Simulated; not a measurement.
# AsH₂+ (singlet): one geometry, many settings, part 2 of 2

Gaussian basis; the settings change from run to run. The steps go on from the part before.

**6. BCCD on UHF/def2-mTZVP**

in.yaml

```yaml
crystal:
  periodic: [false, false, false]
  atoms:
    - {symbol: As, position_ang: [0.000000, -0.028104, 0.000000]}
    - {symbol: H, position_ang: [0.000000, 1.044500, -1.085896]}
    - {symbol: H, position_ang: [0.000000, 1.044492, 1.085904]}
basis:
  gaussian: {orbitals: def2-mTZVP}
total_charge: 1
magnetization: {spin_polarized: true, initial_magnetization: 0}
correlation: {method: bccd, electrons: outside_noble_gas}
scf: {omitted_lower_state_checks: [cluster_reference]}
```

The run is started by

```bash
$ dft run in.yaml --threads 1 --pin off --events-out ev --progress --plain --max-ram 2393MiB
```

Log:

```text
Functional definition: HF
  name "HF"
  cite "Fock, Z. Phys. 61, 126 (1930) doi:10.1007/BF01340294"
  parent pbe
  exchange = exact_x
  correlation = 0
these checks for a lower state are left out or cut short: cluster_reference
447 factors; integrals over basis functions are off by at most 4.3e-4 eV
mean field evaluation 1: about -60817.3475 eV, gradient 5.8e0 eV
mean field evaluation 2: about -60817.3473 eV, gradient 5.8e0 eV
mean field evaluation 4: about -60817.5765 eV, gradient 7.9e-1 eV
mean field evaluation 8: about -60817.5795 eV, gradient 9.9e-7 eV
mean field evaluation 16: about -60817.6089 eV, gradient 1.6e-6 eV
mean field -60817.60888602 eV, -2235.0059029052 hartree, gradient 1.6e-6 eV, S^2 0.224416; 4 other end points of the search recorded, 0 dependent functions left out
14 core orbitals not correlated: weight in the atoms' cores, before any rotation towards them, 1.000 or more for the frozen orbitals, at most 0.000 for the correlated occupied ones
reference -60817.60888602 eV, -2235.0059029052 hartree; 3, 3 occupied and 25, 25 virtual orbitals, 447 factors
second order -2.06395113 eV of doubles, -0.00000000 eV of singles
cycle   1  -2.50622216 eV  change   -4.4e-1 eV  update   6.0e-2
cycle   2  -2.72504499 eV  change   -2.2e-1 eV  update   3.5e-2
cycle   3  -2.78106643 eV  change   -5.6e-2 eV  update   2.5e-2
cycle   4  -2.85076447 eV  change   -7.0e-2 eV  update   2.0e-2
cycle   5  -2.84989996 eV  change    8.6e-4 eV  update   1.3e-2
cycle   6  -2.84554119 eV  change    4.4e-3 eV  update   7.8e-3
cycle   7  -2.84755003 eV  change   -2.0e-3 eV  update   3.0e-3
cycle   8  -2.83525084 eV  change    1.2e-2 eV  update   1.2e-3
cycle   9  -2.84336612 eV  change   -8.1e-3 eV  update   7.9e-4
cycle  10  -2.84204584 eV  change    1.3e-3 eV  update   2.6e-4
cycle  11  -2.84169988 eV  change    3.5e-4 eV  update   5.9e-5
cycle  12  -2.84169902 eV  change    8.6e-7 eV  update   1.2e-5
cycle  13  -2.84171234 eV  change   -1.3e-5 eV  update   4.9e-6
cycle  14  -2.84170956 eV  change    2.8e-6 eV  update   1.8e-6
Total energy: -60820.45059557 eV, -2235.1103338052 hartree
Checks for a lower state left out: cluster_reference
```

Run time: 1.6 s. Hardware: 1 thread of Intel Xeon Platinum 8259CL at 2.50GHz, shared host.

From the report: ⟨S²⟩ of the determinant 0.224 (pure singlet: 0.00); correlation -2.8417 eV; largest double amplitude 0.09.

**7. NEVPT4(SD)(2,4)/6-31G***

in.yaml

```yaml
crystal:
  periodic: [false, false, false]
  atoms:
    - {symbol: As, position_ang: [0.000000, -0.028104, 0.000000]}
    - {symbol: H, position_ang: [0.000000, 1.044500, -1.085896]}
    - {symbol: H, position_ang: [0.000000, 1.044492, 1.085904]}
basis:
  gaussian: {orbitals: "6-31G*"}
total_charge: 1
correlation: {method: fic_nevpt4_sd, electrons: outside_noble_gas, active_space: {window: {electrons: 2, orbitals: 4}}}
scf: {lower_state_search: light}
```

Same command.

Log:

```text
Functional definition: HF
  name "HF"
  cite "Fock, Z. Phys. 61, 126 (1930) doi:10.1007/BF01340294"
  parent pbe
  exchange = exact_x
  correlation = 0
395 factors; integrals over basis functions are off by at most 5.4e-4 eV
mean field evaluation 1: about -60809.5113 eV, gradient 8.1e0 eV
mean field evaluation 2: about -60809.5110 eV, gradient 8.1e0 eV
mean field evaluation 4: about -60809.7113 eV, gradient 1.0e0 eV
mean field evaluation 8: about -60809.7136 eV, gradient 9.0e-7 eV
mean field -60809.71364208 eV, -2234.7157580423 hartree, gradient 7.1e-6 eV, S^2 0.000000; 0 other end points of the search recorded, 0 dependent functions left out; unrestricted orbitals would lower it
reference -60809.71364208 eV, -2234.7157580423 hartree; 17, 17 occupied and 22, 22 virtual orbitals, 395 factors
state -60810.52498628 eV, -2234.7455743915 hartree
state -60810.52498628 eV, -2234.7455743915 hartree; corrected -60812.40875233 eV, -2234.8148015171 hartree
Total energy: -60812.40875233 eV, -2234.8148015171 hartree
```

It took 1.5 s on 1 thread of Intel Xeon Platinum 8259CL at 2.50GHz, shared host.

From the report: 6 determinants; active occupations 1.92, 0.06, 0.01, 0.01.

**8. CCSD on UHF/cc-pVTZ**

in.yaml

```yaml
crystal:
  periodic: [false, false, false]
  atoms:
    - {symbol: As, position_ang: [0.000000, -0.028104, 0.000000]}
    - {symbol: H, position_ang: [0.000000, 1.044500, -1.085896]}
    - {symbol: H, position_ang: [0.000000, 1.044492, 1.085904]}
basis:
  gaussian: {orbitals: cc-pVTZ}
total_charge: 1
magnetization: {spin_polarized: true, initial_magnetization: 0}
correlation: {method: ccsd, electrons: outside_noble_gas}
```

Same command.

Log:

```text
Functional definition: HF
  name "HF"
  cite "Fock, Z. Phys. 61, 126 (1930) doi:10.1007/BF01340294"
  parent pbe
  exchange = exact_x
  correlation = 0
433 factors; integrals over basis functions are off by at most 8.5e-4 eV
mean field evaluation 1: about -60818.7031 eV, gradient 6.1e0 eV
mean field evaluation 2: about -60818.7035 eV, gradient 6.1e0 eV
mean field evaluation 4: about -60818.9766 eV, gradient 6.2e-1 eV
mean field evaluation 8: about -60818.9795 eV, gradient 3.7e-4 eV
mean field evaluation 16: about -60819.0234 eV, gradient 9.2e-3 eV
mean field evaluation 32: about -60818.9795 eV, gradient 1.7e-5 eV
mean field evaluation 64: about -60817.4149 eV, gradient 1.9e-3 eV
mean field evaluation 96: about -60817.4149 eV, gradient 1.6e-2 eV
mean field evaluation 128: about -60817.4149 eV, gradient 4.1e-4 eV
mean field -60819.02343497 eV, -2235.0578866205 hartree, gradient 2.5e-6 eV, S^2 0.271363; 6 other end points of the search recorded, 0 dependent functions left out
determinant -60819.02343497 eV, -2235.0578866205 hartree, with singles and doubles -60822.77597550 eV, -2235.1957899412 hartree
determinant -60817.41494266 eV, -2234.9987756185 hartree, with singles and doubles -60820.88053919 eV, -2235.1261339417 hartree
determinant -60818.97953319 eV, -2235.0562732598 hartree, with singles and doubles -60822.80934738 eV, -2235.1970163353 hartree
determinant -60819.02343497 eV, -2235.0578866205 hartree, with singles and doubles -60822.70910278 eV, -2235.1933324141 hartree
determinant -60818.97953319 eV, -2235.0562732598 hartree, with singles and doubles -60822.71840038 eV, -2235.1936740949 hartree
14 core orbitals not correlated: weight in the atoms' cores, before any rotation towards them, 1.000 or more for the frozen orbitals, at most 0.000 for the correlated occupied ones
reference -60818.97953319 eV, -2235.0562732598 hartree; 3, 3 occupied and 54, 54 virtual orbitals, 433 factors
second order -3.02908529 eV of doubles, -0.00000000 eV of singles
cycle   1  -3.73886572 eV  change    1.5e-6 eV  update   1.4e-6
Total energy: -60822.71839891 eV, -2235.1936740406 hartree
```

Run time: 6.5 s. Hardware: 1 thread of Intel Xeon Platinum 8259CL at 2.50GHz, shared host.

From the report: ⟨S²⟩ of the determinant 0.000 (pure singlet: 0.00); correlation -3.7389 eV; T1 0.012; largest double amplitude 0.09.

**9. HF/def2-TZVP**

in.yaml, as its differences from that of step 8:

```diff
@@ -7,5 +7,6 @@
 basis:
-  gaussian: {orbitals: cc-pVTZ}
+  gaussian: {orbitals: def2-TZVP}
 total_charge: 1
 magnetization: {spin_polarized: true, initial_magnetization: 0}
-correlation: {method: ccsd, electrons: outside_noble_gas}
+hamiltonian: {xc: hf, pseudopotentials: {relativity: none}}
+output: {forces: true, orbitals: {seedname: orbitals}}
```

Same command.

Log:

```text
Functional definition: HF
  name "HF"
  cite "Fock, Z. Phys. 61, 126 (1930) doi:10.1007/BF01340294"
  parent pbe
  exchange = exact_x
  correlation = 0
422 factors; integrals over basis functions are off by at most 7.1e-4 eV
mean field evaluation 1: about -60817.5451 eV, gradient 6.2e0 eV
mean field evaluation 2: about -60817.5447 eV, gradient 6.2e0 eV
mean field evaluation 4: about -60817.8070 eV, gradient 8.7e-1 eV
mean field evaluation 8: about -60817.8125 eV, gradient 2.2e-4 eV
mean field evaluation 16: about -60817.8531 eV, gradient 4.5e-3 eV
mean field evaluation 32: about -60817.8494 eV, gradient 2.1e-1 eV
mean field -60817.85314006 eV, -2235.0148790759 hartree, gradient 5.8e-5 eV, S^2 0.261908; 3 other end points of the search recorded, 0 dependent functions left out
the calculation of the forces begins
reference -60817.85314006 eV, -2235.0148790759 hartree; 17, 17 occupied and 43, 43 virtual orbitals, 422 factors
Total energy: -60817.85314006 eV, -2235.0148790759 hartree
Atom 0 at     0.000000    -0.028104     0.000000 Å, force    -0.000002     0.897041     0.000003 eV/Å
Atom 1 at     0.000000     1.044500    -1.085896 Å, force     0.000001    -0.448521     0.006353 eV/Å
Atom 2 at     0.000000     1.044492     1.085904 Å, force     0.000001    -0.448521    -0.006356 eV/Å
Dipole moment:     0.000000     0.183105     0.000001 e Å
```

It took 1.7 s on 1 thread of Intel Xeon Platinum 8259CL at 2.50GHz, shared host.

From the report: ⟨S²⟩ of the determinant 0.262 (pure singlet: 0.00).

**10. MP2 on RHF/cc-pVTZ**

in.yaml

```yaml
crystal:
  periodic: [false, false, false]
  atoms:
    - {symbol: As, position_ang: [0.000000, -0.028104, 0.000000]}
    - {symbol: H, position_ang: [0.000000, 1.044500, -1.085896]}
    - {symbol: H, position_ang: [0.000000, 1.044492, 1.085904]}
basis:
  gaussian: {orbitals: cc-pVTZ}
total_charge: 1
magnetization: {spin_polarized: false}
correlation: {method: mp2, electrons: valence}
```

Launched as before.

Log:

```text
Functional definition: HF
  name "HF"
  cite "Fock, Z. Phys. 61, 126 (1930) doi:10.1007/BF01340294"
  parent pbe
  exchange = exact_x
  correlation = 0
433 factors; integrals over basis functions are off by at most 8.5e-4 eV
mean field evaluation 1: about -60818.6625 eV, gradient 8.5e0 eV
mean field evaluation 2: about -60818.7007 eV, gradient 8.6e0 eV
mean field evaluation 4: about -60818.9760 eV, gradient 8.9e-1 eV
mean field evaluation 8: about -60818.9795 eV, gradient 1.3e-3 eV
mean field -60818.97953319 eV, -2235.0562732598 hartree, gradient 2.5e-6 eV, S^2 0.000000; 0 other end points of the search recorded, 0 dependent functions left out; unrestricted orbitals would lower it
mean field evaluation 16: about -60819.0225 eV, gradient 1.6e-1 eV
9 core orbitals not correlated: weight in the atoms' cores, before any rotation towards them, 1.000 or more for the frozen orbitals, at most 0.000 for the correlated occupied ones
reference -60818.97953319 eV, -2235.0562732598 hartree; 8, 8 occupied and 54, 54 virtual orbitals, 433 factors
second order -4.91223127 eV of doubles, -0.00000000 eV of singles
Total energy: -60823.89176446 eV, -2235.2367944293 hartree
```

Run time: 0.84 s. Hardware: 1 thread of Intel Xeon Platinum 8259CL at 2.50GHz, shared host.

**11. All runs side by side**

 † marks a result that the program doubts.

```
                                         level         correlated  functions  energy (eV)    time
BCCD(T) on RHF/cc-pVTZ (beside a point charge)  outside noble gas         71  -60821.1303   1.4 s
                         MRCISD+Q(4,2)/6-31G †  outside noble gas         33  -60809.7521  0.75 s
            HF/cc-pVTZ (beside a point charge)                            71  -60817.0356  0.36 s
                        CCSD(T) on RHF/cc-pVTZ  outside noble gas         71  -60822.8124   2.4 s
                        BCCD on UHF/def2-mTZVP  outside noble gas         42  -60820.4506   1.6 s
                        NEVPT4(SD)(2,4)/6-31G*  outside noble gas         39  -60812.4088   1.5 s
                           CCSD on UHF/cc-pVTZ  outside noble gas         71  -60822.7184   6.5 s
                                  HF/def2-TZVP                            60  -60817.8531   1.7 s
                            MP2 on RHF/cc-pVTZ            valence         71  -60823.8918  0.84 s
```

**12. What came out**

What follows sums up all 2 parts.

```
quantity                                       value
    runs                                           9
quickest  HF/cc-pVTZ (beside a point charge), 0.36 s
 slowest                  CCSD on UHF/cc-pVTZ, 6.5 s
```

What this shows: Total energies in different bases, with other cores or another treatment of relativity can't be set against each other. CCSD on UHF/cc-pVTZ took 18 times as long as HF/cc-pVTZ (beside a point charge); the jobs differ in more than the method.
